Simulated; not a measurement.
Debugging a convergence test of the plane-wave cutoff of Cs3Hg, space group Pm-3m (Python API).

Input file `cs3hg.cif`:
```cif
data_Cs3Hg
_cell_length_a 6.783537
_cell_length_b 6.783537
_cell_length_c 6.783537
_cell_angle_alpha 90.00000
_cell_angle_beta 90.00000
_cell_angle_gamma 90.00000
_symmetry_space_group_name_H-M 'P 1'
_symmetry_Int_Tables_number 1
loop_
_symmetry_equiv_pos_as_xyz
'x, y, z'
loop_
_atom_site_label
_atom_site_type_symbol
_atom_site_fract_x
_atom_site_fract_y
_atom_site_fract_z
Cs1 Cs    0.000000    0.500000    0.500000
Cs2 Cs    0.500000    0.000000    0.500000
Cs3 Cs    0.500000    0.500000    0.000000
Hg4 Hg    0.000000    0.000000    0.000000
```

The cells in order, each with its output:

**Cell 1**
```python
import csv

import dft as az
from ase.io import read
```

**Cell 2**
```python
FUNCTIONAL = "pbesol"
FILLING = "fixed"
MAX_ITERATIONS = 95

atoms = read("cs3hg.cif")
xtal = az.Crystal.from_ase(atoms)
```

**Cell 3**
```python
xtal.resolved().sites[-1]
```
Output:
```text
Site(symbol='Hg', position=(0.0, 0.0, 0.0), moment=None, axis=None, held=None, saved=None)
```

**Cell 4**
```python
calculation = xtal.calculation()
calculation = calculation.pseudopotentials("paw", paw={"folder": "soft_1"})
calculation = calculation.functional(FUNCTIONAL)
calculation = calculation.occupations(FILLING)
calculation = calculation.kpoints(3)
calculation = calculation.scf(max_iterations=MAX_ITERATIONS)

rows = []
for value in [250, 350, 450, 550, 650, 750]:
    report = calculation.basis(value).run().report
    rows.append((value, report["free_energy_ev"] / len(report["lattice"]["sites"]), report["n_iterations"], report["n_pw"]))
```
Output:
```text
Traceback (most recent call last):
  File "<cell 4>", line 10, in <module>
    report = calculation.basis(value).run().report
             ~~~~~~~~~~~~~~~~~~~~~~~~~~~~^^
  ...
dft.RefusalError: inconsistent input (scf.occupations.method, magnetization): a σ = 0 step fill (method: fixed, or a smearing width below the step floor) cannot realise an odd electron count (47) without a locked total moment — the per-k integer fill puts the same N_el/2 bands in each spin channel; set magnetization.spin_polarized: true with magnetization.spin_locking.lock_magnetization: hard and an odd magnetization.initial_magnetization (the unpaired electron then fills one channel), or use a smearing method with a finite width, such as fermi_dirac
```

Find the fault and give the corrected session.

The fault: fixed occupations with an odd electron count and no spin, which leaves one band half filled. Mended:

```diff
--- before
+++ after
@@
 FUNCTIONAL = "pbesol"
-FILLING = "fixed"
+FILLING = "fermi_dirac"
+SMEARING_WIDTH = 0.15
 MAX_ITERATIONS = 95
@@
 calculation = calculation.functional(FUNCTIONAL)
-calculation = calculation.occupations(FILLING)
+calculation = calculation.occupations(FILLING, width=SMEARING_WIDTH)
 calculation = calculation.kpoints(3)
```

Run as a notebook:

(earlier cells as before)

In [2]:
```python
FUNCTIONAL = "pbesol"
FILLING = "fermi_dirac"
SMEARING_WIDTH = 0.15
MAX_ITERATIONS = 95

atoms = read("cs3hg.cif")
xtal = az.Crystal.from_ase(atoms)
```

In [3]:
```python
xtal.resolved().sites[-1]
```
Out [3]:
```text
Site(symbol='Hg', position=(0.0, 0.0, 0.0), moment=None, axis=None, held=None, saved=None)
```

In [4]:
```python
calculation = xtal.calculation()
calculation = calculation.pseudopotentials("paw", paw={"folder": "soft_1"})
calculation = calculation.functional(FUNCTIONAL)
calculation = calculation.occupations(FILLING, width=SMEARING_WIDTH)
calculation = calculation.kpoints(3)
calculation = calculation.scf(max_iterations=MAX_ITERATIONS)

rows = []
for value in [250, 350, 450, 550, 650, 750]:
    report = calculation.basis(value).run().report
    rows.append((value, report["free_energy_ev"] / len(report["lattice"]["sites"]), report["n_iterations"], report["n_pw"]))
```
```text
DeckWarning: basis.ecutwfc = 250 eV is below the records' recommended 420 eV, and the density's cutoff is lower with it unless basis.ecutrho_ratio is high enough to keep the records' density cutoff: compare with a run at a higher cutoff
DeckWarning: soft_1/Cs.paw: the record states the generating functional pbe (its physics header spells it `PBE`), which answers neither for hamiltonian.xc's functional nor for the pbesol [...]
DeckWarning: soft_1/Hg.paw: the record states the generating functional pbe (its physics header spells it `PBE`), which answers neither for hamiltonian.xc's functional nor for the pbesol [...]
DeckWarning: basis.ecutwfc = 350 eV is below the records' recommended 420 eV, and the density's cutoff is lower with it unless basis.ecutrho_ratio is high enough to keep the records' density cutoff: compare with a run at a higher cutoff
```

In [5]:
```python
with open("ecut.csv", "w", newline="") as handle:
    writer = csv.writer(handle)
    writer.writerow(["cutoff (eV)", "F/atom (eV)", "iterations", "plane waves"])
    writer.writerows([round(v, 5) if isinstance(v, float) else v for v in row] for row in rows)

# the last row is the reference
for row in rows[:-1]:
    shift = 1000 * (row[1] - rows[-1][1])
    print(f"{row[0]}: {shift:+.2f} meV/atom" + ("  (within 2 meV)" if abs(shift) < 2 else ""))
```
```text
250: +317.37 meV/atom
350: +1.28 meV/atom  (within 2 meV)
450: +0.22 meV/atom  (within 2 meV)
550: +0.06 meV/atom  (within 2 meV)
650: +0.01 meV/atom  (within 2 meV)
```

File `ecut.csv` afterwards:
```csv
cutoff (eV),F/atom (eV),iterations,plane waves
250,-7606.63637,13,2801
350,-7606.95246,12,4697
450,-7606.95352,12,6763
550,-7606.95368,12,9093
650,-7606.95373,12,11753
750,-7606.95374,12,14531
```

Notes:
- For a metal this k-point mesh is coarse: on a finer one energies can move by several to tens of meV an atom and pressures by half a GPa or more, differences at one mesh by less.
- A Fermi-Dirac width this large means warm electrons, whose thermal share enters the free energy.
- The PAW files read here were made with PBE, not with each functional that runs on them.
- Spin-orbit coupling, which matters for elements this heavy, is left out.
- The structure comes from a database of computed cells and needn't be a stable or known phase.
- Warnings are shown shortened and without file and line.
- Shifts are counted from the last row, which is itself no proven limit.
- The whole script took 28 s on 1 thread of Intel(R) Xeon(R) Processor @ 2.30GHz, on a shared host, peak memory 0.92 GiB.
